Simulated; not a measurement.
# RbTa2As3: one candidate of a structure search, part 2 of 3

The task: take a trial cell of RbTa2As3 to zero force and stress.

DFT PBE, scalar-relativistic, plane waves, PAW.

### Step 4. Another rough relaxation

The end of the coarse run is made exact in the group found at a tolerance of 0.06 Å and reduced to its primitive cell.

input.yaml

```yaml
crystal:
  lattice:
    - [6.9965168328, 0.0, 0.0]
    - [-3.4982584164, 6.0591613152, 0.0]
    - [0.0, 0.0, 3.348884304]
  atoms:
    - { symbol: Rb, position: [0.0, 0.0, 0.0] }
    - { symbol: Ta, position: [0.6666666667, 0.3333333333, 0.0] }
    - { symbol: Ta, position: [0.3333333333, 0.6666666667, 0.0] }
    - { symbol: As, position: [0.5, 0.0, 0.5] }
    - { symbol: As, position: [0.5, 0.5, 0.5] }
    - { symbol: As, position: [0.0, 0.5, 0.5] }
basis:
  ecutwfc: 420
kpoints:
  mp_grid: { grid: [3, 3, 6] }
hamiltonian:
  xc: pbe
scf:
  occupations: { method: gaussian, width: 0.1 }
  lower_state_search: "off"
output:
  forces: true
  stress: true
  eigenvalues: true
relax:
  adjacent_minimum: "off"
  f_tol: 0.04
  max_steps: 70
  cell: { stress_tol: 0.4 }
```

Run with:

```console
$ dft run input.yaml --threads 1 --pin off --max-ram 2048MiB --backend cpu --events-out ev --progress --plain --runs-dir out
```

The log of the run, cut to the lines that bear on the results:

```text
[...]
relax step   4: F+E_penalty+E_count = -37700.96697686 eV  Δ(F+E_penalty+E_count) = -2.333e-4 eV  max|allowed force component| = 4.472e-17 eV/Å  Δτ_max = 0.0000 Å  P = -0.093 GPa  Ω = 143.046 Å³  stress off target by 2.40e-1 GPa  SCF on the basis re-selected at this cell (its energy is not [...]
SCF converged after 4 iterations
Free energy (F): -37700.966977 eV
[...]
E sigma→0 (E₀):  -37700.957652 eV
[...]
    - [0.0, 0.0, 3.290037696150199]
  atoms:
    - { symbol: Rb, position: [-4.449901257916132e-35, -7.946355296541703e-36, 0.0] }
    - { symbol: Ta, position: [0.6666666666666667, 0.33333333333333326, 0.0] }
    - { symbol: Ta, position: [0.33333333333333326, 0.6666666666666666, 0.0] }
    - { symbol: As, position: [0.5, 8.21123380642644e-35, 0.49999999999999994] }
    - { symbol: As, position: [0.5, 0.49999999999999994, 0.49999999999999994] }
    - { symbol: As, position: [-2.7755575615628914e-17, 0.49999999999999994, 0.49999999999999994] }
```

Run time: 26 s. Hardware: 1 thread of Arm Neoverse V1, shared host; peak memory 0.43 GiB.

### Step 5. Relaxation on the finer mesh

The end of the coarse run is made exact in the group found at a tolerance of 0.06 Å and reduced to its primitive cell.

input.yaml

```yaml
crystal:
  lattice:
    - [7.0855212876, 0.0, 0.0]
    - [-3.5427606438, 6.1362414342, 0.0]
    - [0.0, 0.0, 3.2900376962]
  atoms:
    - { symbol: Rb, position: [0.0, 0.0, 0.0] }
    - { symbol: Ta, position: [0.6666666667, 0.3333333333, 0.0] }
    - { symbol: Ta, position: [0.3333333333, 0.6666666667, 0.0] }
    - { symbol: As, position: [0.5, 0.0, 0.5] }
    - { symbol: As, position: [0.5, 0.5, 0.5] }
    - { symbol: As, position: [0.0, 0.5, 0.5] }
basis:
  ecutwfc: 420
kpoints:
  mp_grid: { grid: [6, 6, 12] }
hamiltonian:
  xc: pbe
scf:
  occupations: { method: gaussian, width: 0.1 }
output:
  forces: true
  stress: true
  eigenvalues: true
  write_density: true
  write_potential: true
  elf: true
  volumetric_format: npy
relax:
  adjacent_minimum: "off"
  f_tol: 0.01
  max_steps: 80
  cell: { stress_tol: 0.05 }
```

Run with:

```console
$ dft run input.yaml --threads 1 --pin off --max-ram 2048MiB --backend cpu --events-out ev --progress --plain --runs-dir out
```

The log of the run:

```text
Warning: RAYON_NUM_THREADS=1 ignored (pool sized by the plan → 1); use --threads N
Engine: dft, aarch64-unknown-linux-gnu
Pseudopotentials: kind: paw
Pseudopotential: Rb, paw, valence charge 9, recommended cutoff 420 eV (normal), Rb.paw
Pseudopotential: Ta, paw, valence charge 13, recommended cutoff 420 eV (normal), Ta.paw
Pseudopotential: As, paw, valence charge 15, recommended cutoff 420 eV (normal), As.paw
Functional definition: PBE
  parameter kappa = 0.804
  parameter beta = 0.06672455060314922
  exchange = pbe_x(kappa = kappa, mu = beta*pi^2/3)
  correlation = pbe_c(beta = beta)
Crystal: 6 atoms, lattice volume = 143.046 Å³
Basis set: ecut = 420 eV, 2813 PW (Γ), exchange–correlation on 96×96×48 points (8 copies of the dense FFT grid, shifted against one another)
Bands: 48, of which v1, the nominal top of the filled ones, is band 40 counted from 1 (39 counted from 0)
Symmetry: 24 space group operations
Space group: P6/mmm (ITA 191), of the structure as read, at distance tolerance 5.2e-5 Å
k-points: 49 of 432
Non-local potential: Rb, projectors of the file, l = 0: 3, l = 1: 2, l = 2: 2
Non-local potential: Ta, projectors of the file, l = 0: 3, l = 1: 2, l = 2: 2, l = 3: 1
Non-local potential: As, projectors of the file, l = 0: 2, l = 1: 2, l = 2: 3, l = 3: 1
PAW form: soft (Blöchl's): semilocal exchange-correlation on the pseudo side does not see the compensation charge
PAW one-centre angular grid: Rb, 110 points (default); XC on 64 Gauss nodes
PAW one-centre angular grid: Ta, 590 points (default); XC on 64 Gauss nodes
PAW one-centre angular grid: As, 590 points (default); XC on 64 Gauss nodes
Initial density: superposition of atomic densities (neutral atoms: chi_scale 0, normalization atom), corrected by the library's trained network
Initial wavefunctions: pseudopotential atomic-orbital guess
Functional: x = pbe(κ = 0.804, μ = 0.2195149727645171), c = pbe(β = 0.06672455060314922)
SCF iter   1: F=—  HF=-37700.901649 eV  |F-HF|=—  |Δ(HF+E_count)|=         —  Δρ=3.84e-3  dr2=1.77e-2  ethr=1.77e-3  ⟨swp⟩=6.7  Hψ=9215  notcnv=0
preconditioner: auto → LDOS  [metal: Δε(μ)=0.001 eV  Ē_g=8.116 eV  σ=0.100 eV  W_gap=0.01  n_scr=32 (ndim 8)  ℏωp=17.6 eV  f_vac=0.015  D(μ)=5.45/eV (n_scr^D=44)  β→1.0]
SCF iter   2: F=—  HF=-37700.901971 eV  |F-HF|=—  |Δ(HF+E_count)|=   3.23e-4  Δρ=1.05e-3  dr2=9.62e-4  ethr=2.21e-5  ⟨swp⟩=2.0  Hψ=3449  notcnv=0
SCF iter   3: F=—  HF=-37700.902180 eV  |F-HF|=—  |Δ(HF+E_count)|=   2.09e-4  Δρ=2.86e-4  dr2=1.11e-4  ethr=1.20e-6  ⟨swp⟩=2.0  Hψ=4238  notcnv=0
SCF iter   4: F=—  HF=-37700.902174 eV  |F-HF|=—  |Δ(HF+E_count)|=   5.13e-6  Δρ=1.10e-4  dr2=2.41e-5  ethr=1.39e-7  ⟨swp⟩=2.0  Hψ=4142  notcnv=0
SCF iter   5: F=—  HF=-37700.902087 eV  |F-HF|=—  |Δ(HF+E_count)|=   8.76e-5  Δρ=2.56e-5  dr2=7.89e-7  ethr=3.02e-8  ⟨swp⟩=2.0  Hψ=4128  notcnv=0
SCF iter   6: F=-37700.902087 eV  HF=-37700.902087 eV  |F-HF|=2.27e-8  |Δ(HF+E_count)|=   2.85e-8  Δρ=7.51e-6  dr2=8.24e-8  ethr=1.25e-10  ⟨swp⟩=13.7  Hψ=18125  notcnv=0
SCF 1 converged in 6 iterations: F = -37700.902087 eV  dr2 = 8.24e-8
relax step   1: F+E_penalty+E_count = -37700.90208682 eV  Δ(F+E_penalty+E_count) = +0.000e0 eV  max|allowed force component| = 1.311e-17 eV/Å  Δτ_max = 0.0000 Å  P = +0.145 GPa  Ω = 143.046 Å³  (6 SCF iters, dr2 threshold 1.00e-7 eV, accepted)
Crystal: 6 atoms, lattice volume = 143.435 Å³
Initial density: handed on by an earlier stage of this run
Initial wavefunctions: those handed on with the density
iter 1 solved again at ethr=4.55e-8 eV; its pass at ethr=3.10e-3 eV (dr2=3.64e-5 eV) is discarded
SCF iter   1: F=—  HF=-37700.902322 eV  |F-HF|=—  |Δ(HF+E_count)|=         —  Δρ=1.73e-4  dr2=3.40e-5  ethr=4.55e-8  ⟨swp⟩=3.0  Hψ=11208  notcnv=0
preconditioner: auto → LDOS  [metal: Δε(μ)=0.002 eV  Ē_g=8.107 eV  σ=0.100 eV  W_gap=0.01  n_scr=32 (ndim 8)  ℏωp=17.5 eV  f_vac=0.015  D(μ)=5.74/eV (n_scr^D=44)  β→1.0]
SCF iter   2: F=—  HF=-37700.902236 eV  |F-HF|=—  |Δ(HF+E_count)|=   8.57e-5  Δρ=5.85e-5  dr2=6.14e-6  ethr=4.26e-8  ⟨swp⟩=2.0  Hψ=3182  notcnv=0
SCF iter   3: F=—  HF=-37700.902235 eV  |F-HF|=—  |Δ(HF+E_count)|=   1.24e-6  Δρ=1.09e-5  dr2=2.06e-7  ethr=7.68e-9  ⟨swp⟩=2.0  Hψ=3108  notcnv=0
SCF iter   4: F=-37700.902235 eV  HF=-37700.902235 eV  |F-HF|=3.22e-9  |Δ(HF+E_count)|=   1.86e-8  Δρ=3.77e-6  dr2=1.44e-8  ethr=1.05e-10  ⟨swp⟩=10.0  Hψ=15903  notcnv=0
SCF 2 converged in 4 iterations: F = -37700.902235 eV  dr2 = 1.44e-8
relax step   2: F+E_penalty+E_count = -37700.90223466 eV  Δ(F+E_penalty+E_count) = -1.478e-4 eV  max|allowed force component| = 7.633e-17 eV/Å  Δτ_max = 0.0000 Å  P = -0.061 GPa  Ω = 143.435 Å³  energy of the carried Pulay correction = -6.008e-5 eV  (4 SCF iters, dr2 threshold 8.43e-8 eV, accepted)
Crystal: 6 atoms, lattice volume = 143.347 Å³
iter 1 solved again at ethr=5.46e-8 eV; its pass at ethr=3.10e-3 eV (dr2=4.37e-5 eV) is discarded
SCF iter   1: F=—  HF=-37700.902363 eV  |F-HF|=—  |Δ(HF+E_count)|=         —  Δρ=1.15e-4  dr2=4.40e-5  ethr=5.46e-8  ⟨swp⟩=2.0  Hψ=9782  notcnv=0
preconditioner: auto → LDOS  [metal: Δε(μ)=0.002 eV  Ē_g=8.111 eV  σ=0.100 eV  W_gap=0.01  n_scr=32 (ndim 8)  ℏωp=17.5 eV  f_vac=0.015  D(μ)=5.75/eV (n_scr^D=44)  β→1.0]
SCF iter   2: F=—  HF=-37700.902281 eV  |F-HF|=—  |Δ(HF+E_count)|=   8.17e-5  Δρ=4.49e-5  dr2=2.55e-6  ethr=5.46e-8  ⟨swp⟩=2.0  Hψ=3127  notcnv=0
SCF iter   3: F=—  HF=-37700.902275 eV  |F-HF|=—  |Δ(HF+E_count)|=   6.77e-6  Δρ=1.68e-5  dr2=9.73e-7  ethr=3.19e-9  ⟨swp⟩=2.0  Hψ=4340  notcnv=0
SCF iter   4: F=—  HF=-37700.902275 eV  |F-HF|=—  |Δ(HF+E_count)|=   1.41e-7  Δρ=6.81e-6  dr2=1.50e-7  ethr=1.22e-9  ⟨swp⟩=2.0  Hψ=4184  notcnv=0
SCF iter   5: F=-37700.902275 eV  HF=-37700.902275 eV  |F-HF|=5.12e-9  |Δ(HF+E_count)|=   5.11e-8  Δρ=2.03e-6  dr2=9.96e-9  ethr=2.84e-11  ⟨swp⟩=6.1  Hψ=15398  notcnv=0
SCF 3 converged in 5 iterations: F = -37700.902275 eV  dr2 = 9.96e-9
relax step   3: F+E_penalty+E_count = -37700.90227451 eV  Δ(F+E_penalty+E_count) = -3.986e-5 eV  max|allowed force component| = 9.021e-17 eV/Å  Δτ_max = 0.0000 Å  P = +0.003 GPa  Ω = 143.347 Å³  energy of the carried Pulay correction = -4.648e-5 eV  (5 SCF iters, dr2 threshold 2.27e-8 eV, accepted)
Initial wavefunctions: pseudopotential atomic-orbital guess (no wavefunctions were taken with the density)
iter 1 solved again at ethr=2.23e-8 eV; its pass at ethr=3.10e-3 eV (dr2=1.78e-5 eV) is discarded
SCF iter   1: F=—  HF=-37700.902391 eV  |F-HF|=—  |Δ(HF+E_count)|=         —  Δρ=1.35e-5  dr2=1.91e-8  ethr=2.23e-8  ⟨swp⟩=4.1  Hψ=16389  notcnv=0
preconditioner: auto → LDOS  [metal: Δε(μ)=0.002 eV  Ē_g=8.112 eV  σ=0.100 eV  W_gap=0.01  n_scr=32 (ndim 8)  ℏωp=17.5 eV  f_vac=0.015  D(μ)=5.74/eV (n_scr^D=44)  β→1.0]
SCF iter   2: F=—  HF=-37700.902318 eV  |F-HF|=—  |Δ(HF+E_count)|=   7.36e-5  Δρ=1.96e-6  dr2=3.56e-9  ethr=2.38e-11  ⟨swp⟩=3.0  Hψ=4902  notcnv=0
SCF iter   3: F=—  HF=-37700.902318 eV  |F-HF|=—  |Δ(HF+E_count)|=   1.22e-8  Δρ=6.66e-7  dr2=5.74e-10  ethr=4.46e-12  ⟨swp⟩=2.0  Hψ=4206  notcnv=0
SCF iter   4: F=—  HF=-37700.902318 eV  |F-HF|=—  |Δ(HF+E_count)|=   1.62e-9  Δρ=2.34e-7  dr2=9.05e-11  ethr=1.00e-12  ⟨swp⟩=2.0  Hψ=4222  notcnv=0
SCF iter   5: F=-37700.902318 eV  HF=-37700.902318 eV  |F-HF|=5.09e-11  |Δ(HF+E_count)|=  8.00e-11  Δρ=1.00e-7  dr2=1.35e-11  ethr=1.00e-12  ⟨swp⟩=7.1  Hψ=11887  notcnv=0
SCF 4 converged in 5 iterations: F = -37700.902318 eV  dr2 = 1.35e-11
relax step   4: F+E_penalty+E_count = -37700.90231785 eV  Δ(F+E_penalty+E_count) = -4.333e-5 eV  max|allowed force component| = 1.180e-16 eV/Å  Δτ_max = 0.0000 Å  P = +0.004 GPa  Ω = 143.347 Å³  stress off target by 7.51e-3 GPa  SCF on the basis re-selected at this cell (its energy is not comparable with the rows above)  (5 SCF iters)
basis re-selected at this cell: Δ(F+E_penalty+E_count) = -4.333e-5 eV, ΔP = +0.001 GPa vs the last step (what re-selecting the basis moved, of the pressure what is left beyond the Pulay correction that the steps carried, after the strain that the cell walked since its last selection, with what the two solves' SCF thresholds leave and, on support functions, any second-order correction that the steps lacked; it is no measure of the basis error at this ecutwfc). This SCF's stress stands 7.51e-3 GPa from its target on what of the cell is left free (relax.cell.stress_tol is 5.00e-2 GPa) and its largest allowed force component is 1.18e-16 eV/Å (relax.f_tol is 1.00e-2 eV/Å): within both
SCF converged after 5 iterations
Free energy (F): -37700.902318 eV
Harris-Foulkes:  -37700.902318 eV  (|F-HF|=5.09e-11)
Internal energy: -37700.873601 eV  (E = F + TS)
E sigma→0 (E₀):  -37700.887960 eV
Entropy (-TS):   -0.028716 eV (-4.786 meV/atom)
Fermi energy:    11.443550 eV
--- Per-component energies (eV) ---
  E_band       = -1111.610219
  E_kinetic    = 1237.038185
  E_local      = -8746.286397  (includes V_loc(G=0)·N_el)
  E_nonlocal   = -1808.842624
  E_hartree    = 4279.587662
  E_xc         = -805.719857
  E_vxc        = -783.773421  (∫ρ·V_xc dr)
  E_paw        = -24918.061981  (= ΣΔE_a)
  E_vpaw       = 431.078520  (= ΣTr[D̂ρ^β])
  E_aug_tail   = 0.000324  (compensation charges beyond the density's cutoff)
  E_ewald      = -6938.588914
  E_smearing   = -0.028716  (= −TS)
  E_closure    = 0.000000  (closes the sum)
  Σ components = -37700.902318   (vs F -37700.902318, Δ=0.00e0)
--- Forces (eV/Å), atoms counted from 1 ---
  atom   1  Rb     0.00000000     0.00000000     0.00000000
  atom   2  Ta     0.00000000     0.00000000     0.00000000
  atom   3  Ta     0.00000000    -0.00000000    -0.00000000
  atom   4  As     0.00000000    -0.00000000     0.00000000
  atom   5  As    -0.00000000     0.00000000     0.00000000
  atom   6  As    -0.00000000    -0.00000000     0.00000000
  max |Σ_I F_I| component: 2.31e-17 eV/Å
--- Stress (GPa, compression-positive) ---
        0.001911      -0.000000      -0.000000
       -0.000000       0.001911       0.000000
       -0.000000       0.000000       0.007512
  P = ⅓ Tr σ = 0.0038 GPa (0.038 kbar)
--- Band table (eV; the first three rows and the last of 49) ---
  k-point 0: bands = ["-57.2326", "-57.2320", "-24.3044", "-24.2801", "-24.2801", "-24.2323", "-24.2131", "-24.2131", "-24.2123", "-24.2036", "-24.2036", "-24.1972", "-24.1972", "-24.1939", "-24.1814", "-24.1763", "-24.1763", "-23.7665", "-23.7665", "-23.7322", "-23.7322", "-23.6592", "-23.5416", "-16.7994", "-1.5589", "-0.8846", "-0.8846", "-0.1560", "0.2150", "0.2150", "4.0198", "7.3343", "7.3343", "8.7265", "9.5064", "9.5064", "9.7232", "9.7232", "10.9644", "11.0753", "11.0753", "11.1873", "12.0812", "12.0812", "12.1666", "12.7776", "15.0229", "15.5042"]
  k-point 1: bands = ["-57.2320", "-57.2314", "-24.3005", "-24.2766", "-24.2766", "-24.2347", "-24.2145", "-24.2145", "-24.2126", "-24.2067", "-24.2067", "-24.2034", "-24.2034", "-24.1939", "-24.1846", "-24.1756", "-24.1756", "-23.7537", "-23.7537", "-23.7336", "-23.7336", "-23.6684", "-23.5620", "-16.7856", "-1.4624", "-0.8660", "-0.8660", "-0.2845", "0.2507", "0.2507", "4.1776", "7.3471", "7.3471", "8.7475", "9.3054", "9.3054", "9.3695", "9.3695", "11.0320", "11.2608", "11.3078", "11.3078", "11.5752", "12.3741", "12.3741", "12.9874", "15.3436", "15.3436"]
  k-point 2: bands = ["-57.2305", "-57.2299", "-24.2887", "-24.2668", "-24.2668", "-24.2446", "-24.2357", "-24.2357", "-24.2132", "-24.2128", "-24.2128", "-24.2028", "-24.2028", "-24.1939", "-24.1911", "-24.1739", "-24.1739", "-23.7377", "-23.7377", "-23.7216", "-23.7216", "-23.6923", "-23.6188", "-16.7476", "-1.1961", "-0.8148", "-0.8148", "-0.6033", "0.3520", "0.3520", "4.6348", "7.3243", "7.3243", "8.4658", "8.6705", "8.6705", "9.0053", "9.0053", "10.9816", "11.2273", "11.4604", "11.7137", "11.7137", "12.9507", "12.9507", "13.5136", "14.9141", "14.9141"]
  k-point 48: bands = ["-57.2239", "-57.2239", "-24.3161", "-24.2760", "-24.2760", "-24.2679", "-24.2679", "-24.2263", "-24.2215", "-24.2158", "-24.2158", "-24.1993", "-24.1966", "-24.1966", "-24.1883", "-24.1883", "-24.1667", "-23.8203", "-23.8203", "-23.7525", "-23.6780", "-23.6780", "-23.6162", "-16.5859", "-1.8637", "-0.6001", "-0.6001", "0.6904", "0.6904", "0.8235", "5.7833", "5.7833", "6.7474", "7.0762", "7.0762", "7.1570", "9.2907", "10.7346", "10.7346", "11.0556", "11.3847", "11.3847", "12.0083", "13.8497", "13.8497", "14.0935", "14.3654", "14.3654"]
--- Relaxed structure (3 steps of the walk, 3 accepted, 1 SCFs on fresh bases) ---
  F+E_penalty+E_count = -37700.90231785 eV   max|allowed force component| = 1.180e-16 eV/Å   (the final SCF, on the basis selected at the relaxed cell)
  cell:  # Å, volume = 143.3475 Å³
    - [7.097376315100997, 0.0, 0.0]
    - [-3.5486881575504987, 6.146508189095453, 0.0]
    - [0.0, 0.0, 3.2859707363526263]
  atoms:
    - { symbol: Rb, position: [-1.942408447596916e-35, 1.9289404722555654e-35, 0.0] }
    - { symbol: Ta, position: [0.6666666666666667, 0.3333333333333333, 0.0] }
    - { symbol: Ta, position: [0.33333333333333337, 0.6666666666666669, 0.0] }
    - { symbol: As, position: [0.5, 9.808171892824922e-37, 0.5000000000000001] }
    - { symbol: As, position: [0.5, 0.5000000000000001, 0.5000000000000001] }
    - { symbol: As, position: [5.551115123125783e-17, 0.5000000000000001, 0.5000000000000001] }
```

Wall time 96 s (1 thread of Arm Neoverse V1, shared host); peak memory 0.56 GiB.

The steps of the relaxation:

```
step  E - E(step 1) (eV/cell)  largest force component (eV/Å)  pressure (GPa)  volume (Å³)
   1                   0.0000                          0.0000            0.14       143.05
   2                  -0.0001                          0.0000           -0.06       143.44
   3                  -0.0002                          0.0000            0.00       143.35
   4                  -0.0002                          0.0000            0.00       143.35
```

Step 1 is the start. Step 4 repeats the geometry before it on a plane-wave basis chosen anew for that cell, so its energy need not be comparable with the rows above.

|  | before | after | change |
| --- | --- | --- | --- |
| a (Å) | 7.086 | 7.097 | +0.2 % |
| b (Å) | 7.086 | 7.097 | +0.2 % |
| c (Å) | 3.290 | 3.286 | -0.1 % |
| volume (Å³/atom) | 23.84 | 23.89 | +0.2 % |
| shortest distance (Å) | 2.625 | 2.626 | +0.1 % |
| space group (0.01 Å) | P6/mmm | P6/mmm | same |

Forces and stress were held to the start's 24 operations: a distortion of lower symmetry was not tested.

Density in a lattice plane of the grid's cell (edges 7.10 and 7.10 Å, at 0.000 of the third edge), which holds Rb and Ta.

Values in e/Å³, 12 rows by 12 columns:
```
2.00 0.54 0.06 0.05 0.11 0.19 0.19 0.11 0.05 0.06 0.54 2.00
0.27 0.06 0.05 0.10 0.29 0.54 0.29 0.10 0.05 0.06 0.27 0.54
0.04 0.05 0.10 0.50 3.51 3.51 0.50 0.10 0.05 0.04 0.06 0.06
0.07 0.11 0.29 3.51 3.06 3.51 0.29 0.11 0.07 0.05 0.05 0.05
0.14 0.19 0.54 3.51 3.51 0.54 0.19 0.14 0.11 0.10 0.10 0.11
0.18 0.19 0.29 0.50 0.29 0.19 0.18 0.19 0.29 0.50 0.29 0.19
0.14 0.11 0.10 0.10 0.11 0.14 0.19 0.54 3.51 3.51 0.54 0.19
0.07 0.05 0.05 0.05 0.07 0.11 0.29 3.51 3.06 3.51 0.29 0.11
0.04 0.06 0.06 0.04 0.05 0.10 0.50 3.51 3.51 0.50 0.10 0.05
0.27 0.54 0.27 0.06 0.05 0.10 0.29 0.54 0.29 0.10 0.05 0.06
2.00 2.00 0.54 0.06 0.05 0.11 0.19 0.19 0.11 0.05 0.06 0.54
0.86 2.00 0.27 0.04 0.07 0.14 0.18 0.14 0.07 0.04 0.27 2.00
```
Columns run along the first of these edges and rows up along the second, over one cell in 12 and 12 even steps from the bottom left corner. Atoms in the plane (fractional): Rb at (1.00, 0.00), Ta at (0.67, 0.33), Ta at (0.33, 0.67).

ELF in the same plane.

Values, 12 rows by 12 columns:
```
0.83 0.82 0.05 0.13 0.24 0.23 0.23 0.23 0.13 0.05 0.82 0.82
0.62 0.05 0.10 0.19 0.16 0.23 0.17 0.19 0.10 0.05 0.63 0.82
0.04 0.13 0.19 0.30 0.74 0.73 0.30 0.19 0.13 0.03 0.05 0.05
0.18 0.24 0.16 0.74 0.00 0.74 0.16 0.24 0.18 0.13 0.10 0.13
0.22 0.23 0.23 0.73 0.74 0.23 0.23 0.22 0.24 0.19 0.19 0.23
0.23 0.23 0.17 0.30 0.16 0.23 0.23 0.23 0.16 0.30 0.17 0.23
0.22 0.23 0.19 0.19 0.24 0.22 0.23 0.23 0.74 0.73 0.23 0.23
0.18 0.13 0.10 0.13 0.18 0.24 0.16 0.74 0.00 0.74 0.16 0.24
0.04 0.05 0.05 0.03 0.13 0.19 0.30 0.73 0.74 0.30 0.19 0.13
0.62 0.82 0.63 0.05 0.10 0.19 0.17 0.23 0.16 0.19 0.10 0.05
0.83 0.82 0.82 0.05 0.13 0.23 0.23 0.23 0.24 0.13 0.05 0.82
0.01 0.83 0.62 0.04 0.18 0.22 0.23 0.22 0.18 0.04 0.62 0.83
```
Columns run along the first of these edges and rows up along the second, over one cell in 12 and 12 even steps from the bottom left corner. Atoms in the plane (fractional): Rb at (1.00, 0.00), Ta at (0.67, 0.33), Ta at (0.33, 0.67).

Both are smooth fields of the valence electrons: close to the nuclei they are not physical.

Maxima of ELF outside the ion cores: 0.70 on the As–Ta line, 1.0 Å from As; 0.66 beside As, off the lines to its neighbours, 1.2 Å from As.

(Part 2 of 3 ends here.)
